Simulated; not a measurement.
# LiPb: biaxial against axial strain, part 4 of 4

This session takes LiPb and sets out to strain the cell in the xy plane and along z independently.

DFT PBEsol, scalar-relativistic, plane waves, PAW.

### 26 Point p = 0.025, q = -0.025

Contents of input.yaml:

```yaml
crystal:
  lattice:
    - [2.555837791, 1.4756136366, 2.01110325]
    - [-2.555837791, 1.4756136366, 2.01110325]
    - [0.0, -2.9512272733, 2.01110325]
  atoms:
    - { symbol: Li, position: [0.5, 0.5, 0.5] }
    - { symbol: Pb, position: [0.0, 0.0, 0.0] }
basis:
  ecutwfc: 420
kpoints:
  mp_grid: { grid: [12, 12, 12] }
hamiltonian:
  xc: pbesol
scf:
  occupations: { method: gaussian, width: 0.15 }
output:
  forces: true
  stress: true
  eigenvalues: true
  write_density: true
  write_potential: true
  elf: true
  volumetric_format: npy
```

Command:

```bash
$ dft run input.yaml --threads 1 --pin off --max-ram 2560MiB --backend cpu --events-out ev --progress --plain --runs-dir out
```

Log:

```text
[... 31 lines left out ...]
SCF 1 converged in 7 iterations: F = -11958.508374 eV  dr2 = 1.98e-8
SCF converged after 7 iterations
Free energy (F): -11958.508374 eV
Harris-Foulkes:  -11958.508374 eV  (|F-HF|=2.01e-8)
Internal energy: -11958.498224 eV  (E = F + TS)
E sigma→0 (E₀):  -11958.503299 eV
Entropy (-TS):   -0.010150 eV (-5.075 meV/atom)
Fermi energy:    7.813806 eV
--- Per-component energies (eV) ---
  E_band       = -148.027119
  E_kinetic    = 311.636163
  E_local      = -1265.435726  (includes V_loc(G=0)·N_el)
  E_nonlocal   = 318.296941
  E_hartree    = 491.489322
  E_xc         = -229.226545
  E_vxc        = -146.117115  (∫ρ·V_xc dr)
  E_paw        = -10276.561605  (= ΣΔE_a)
  E_vpaw       = -349.391286  (= ΣTr[D̂ρ^β])
  E_aug_tail   = 0.000057  (compensation charges beyond the density's cutoff)
  E_ewald      = -1308.758948
  E_core_change = 0.062117  (= ΣΔE_core)
  E_smearing   = -0.010150  (= −TS)
  E_closure    = -0.000000  (closes the sum)
  Σ components = -11958.508374   (vs F -11958.508374, Δ=0.00e0)
--- Forces (eV/Å), atoms counted from 1 ---
  atom   1  Li     0.00000000    -0.00000000     0.00000000
  atom   2  Pb     0.00000000     0.00000000     0.00000000
  max |Σ_I F_I| component: 4.34e-30 eV/Å
--- Stress (GPa, compression-positive) ---
       -1.923297       0.000000       0.000000
        0.000000      -1.923297      -0.000000
        0.000000      -0.000000      -0.602903
  P = ⅓ Tr σ = -1.4832 GPa (-14.832 kbar)
--- Band table (eV; the first three rows and the last of 189) ---
  k-point 0: bands = ["-38.2342", "-9.0074", "-9.0074", "-8.7871", "-8.7805", "-8.7805", "-2.5694", "9.8645", "10.1326", "10.1326", "13.0037", "14.1709", "14.1709"]
  k-point 1: bands = ["-38.2341", "-9.0066", "-8.9938", "-8.7908", "-8.7852", "-8.7812", "-2.5026", "9.2266", "10.0625", "10.2239", "13.2018", "14.2311", "14.9188"]
  k-point 2: bands = ["-38.2339", "-9.0042", "-8.9566", "-8.8033", "-8.7981", "-8.7808", "-2.3059", "7.7947", "10.3233", "10.4926", "13.3265", "14.4118", "16.6534"]
  k-point 188: bands = ["-38.2310", "-8.9378", "-8.9369", "-8.9369", "-8.6633", "-8.6633", "1.9495", "7.1395", "7.1395", "7.4144", "10.2148", "10.2148", "10.5319"]
```

Run time: 14 s. Hardware: 1 thread of Arm Neoverse N1, shared host; peak memory 0.38 GiB.

The maps below are laid out on this run's own conventional cell (a, b, c = 5.112, 5.112, 6.033 Å).

Density in a lattice plane of the grid's cell (edges 5.11 and 6.03 Å, at 0.000 of the third edge), which holds Li and Pb.

Values in e/Å³, 12 rows by 10 columns:
```
 4.58  2.19  0.42  0.12  0.07  0.06  0.07  0.12  0.42  2.19
 0.66  0.42  0.18  0.10  0.08  0.09  0.08  0.10  0.18  0.42
 0.15  0.13  0.09  0.09  0.11  0.13  0.11  0.09  0.09  0.13
 0.07  0.06  0.07  0.09  0.13  0.15  0.13  0.09  0.07  0.06
 1.38  0.17  0.06  0.08  0.12  0.14  0.12  0.08  0.06  0.17
 9.42  1.26  0.06  0.08  0.11  0.13  0.11  0.08  0.06  1.26
 1.38  0.17  0.06  0.08  0.12  0.14  0.12  0.08  0.06  0.17
 0.07  0.06  0.07  0.09  0.13  0.15  0.13  0.09  0.07  0.06
 0.15  0.13  0.09  0.09  0.11  0.13  0.11  0.09  0.09  0.13
 0.66  0.42  0.18  0.10  0.08  0.09  0.08  0.10  0.18  0.42
 4.58  2.19  0.42  0.12  0.07  0.06  0.07  0.12  0.42  2.19
10.38  4.46  0.64  0.14  0.07  0.05  0.07  0.14  0.64  4.46
```
Columns run along the first of these edges and rows up along the second, over one cell in 10 and 12 even steps from the bottom left corner. Atoms in the plane (fractional): Li at (0.00, 0.50), Pb at (0.00, 0.00).

ELF in the same plane.

Ten even steps from ' ' (0.00) to '@' (1.00):
```
    ::--------::::::::::::::--------::  
::::----------::::::::::::::----------::
------------::::::::--::::::::----------
----------::::::----------::::::--------
====------::::--------------::::------==
::::::::::::::--------------::::::::::::
      ..::::::--------------::::::..    
..      ..::::--------------::::..      
@@%%::    ::::::::::::::::::::::    ::%%
@@@@++    ::::::::::::::::::::::    ++@@
@@%%::    ::::::::::::::::::::::    ::%%
..      ..::::--------------::::..      
      ..::::::--------------::::::..    
::::::::::::::--------------::::::::::::
====------::::--------------::::------==
----------::::::----------::::::--------
------------::::::::--::::::::----------
::::----------::::::::::::::----------::
    ::--------::::::::::::::--------::  
    ..----------::::::::::----------..  
```
Columns run along the first of these edges and rows up along the second, over one cell in 20 and 20 even steps from the bottom left corner. Atoms in the plane (fractional): Li at (0.00, 0.50), Pb at (0.00, 0.00).

Both are smooth fields of the valence electrons: close to the nuclei they are not physical.

### 27 p = 0.025, q = 0.025

Contents of input.yaml:

```yaml
crystal:
  lattice:
    - [2.555837791, 1.4756136366, 2.11423675]
    - [-2.555837791, 1.4756136366, 2.11423675]
    - [0.0, -2.9512272733, 2.11423675]
  atoms:
    - { symbol: Li, position: [0.5, 0.5, 0.5] }
    - { symbol: Pb, position: [0.0, 0.0, 0.0] }
basis:
  ecutwfc: 420
kpoints:
  mp_grid: { grid: [12, 12, 12] }
hamiltonian:
  xc: pbesol
scf:
  occupations: { method: gaussian, width: 0.15 }
output:
  forces: true
  stress: true
  eigenvalues: true
```

Command:

```bash
$ dft run input.yaml --threads 1 --pin off --max-ram 2560MiB --backend cpu --events-out ev --progress --plain --runs-dir out
```

Log, cut to the lines that bear on the results:

```text
[...]
SCF converged after 7 iterations
Free energy (F): -11958.480364 eV
[...]
E sigma→0 (E₀):  -11958.475242 eV
Entropy (-TS):   -0.010243 eV (-5.122 meV/atom)
Fermi energy:    7.250097 eV
[...]
--- Forces (eV/Å), atoms counted from 1 ---
  atom   1  Li     0.00000000     0.00000000     0.00000000
  atom   2  Pb    -0.00000000     0.00000000     0.00000000
[...]
--- Stress (GPa, compression-positive) ---
       -2.705664       0.000000       0.000000
        0.000000      -2.705664       0.000000
        0.000000       0.000000      -3.077198
  P = ⅓ Tr σ = -2.8295 GPa (-28.295 kbar)
--- Band table (eV; the first three rows and the last of 189) ---
  k-point 0: bands = ["-38.8262", "-9.5153", "-9.5153", "-9.3248", "-9.3248", "-9.3232", "-2.8843", "9.3954", "9.3954", "9.4856", "12.0216", "13.4772", "13.4772"]
[...]
```

Run time: 13 s. Hardware: 1 thread of Arm Neoverse N1, shared host; peak memory 0.38 GiB.

### 28 The scan collected

Energy above the undisturbed cell in meV/atom; points alike by symmetry are filled in, and a dash was not computed:

| p \ q | -0.050 | -0.025 | 0.000 | 0.025 | 0.050 |
| --- | --- | --- | --- | --- | --- |
| -0.050 | 45.9 | 31.3 | 22.5 | 18.8 | 19.3 |
| -0.025 | 15.4 | 6.2 | 3.1 | 4.6 | 10.2 |
| 0.000 | 3.5 | -1.2 | 0.0 | 5.9 | 15.5 |
| 0.025 | 6.6 | 5.9 | 10.6 | 19.9 | 32.8 |
| 0.050 | 22.0 | 24.7 | 32.5 | 44.6 | 60.1 |

Pressure in GPa:

```csv
p \ q,-0.050,-0.025,0.000,0.025,0.050
-0.050,6.3,4.8,3.5,2.4,1.4
-0.025,3.4,2.2,1.1,0.2,-0.6
0.000,1.2,0.1,-0.8,-1.5,-2.1
0.025,-0.6,-1.5,-2.2,-2.8,-3.3
0.050,-2.0,-2.7,-3.3,-3.8,-4.2
```

### 29 Results

What follows sums up all 4 parts.

| quantity | value |
| --- | --- |
| highest point | 60.1 meV/atom at (p, q) = (0.050, 0.050) |
| lowest point away from the origin | -1.2 meV/atom at (0.000, -0.025) |

**Reading.** Of the points run, the lowest is (0.000, -0.025), 1.2 meV/atom below the undisturbed cell, which was taken as given and not relaxed at this level. At |p| = |q| = 0.050, points where p and q have the same sign cost 53.0 meV/atom on average, those of opposite sign 20.7: stretching in the plane is cheaper with a contraction along z. Spin-orbit coupling is left out for Pb.
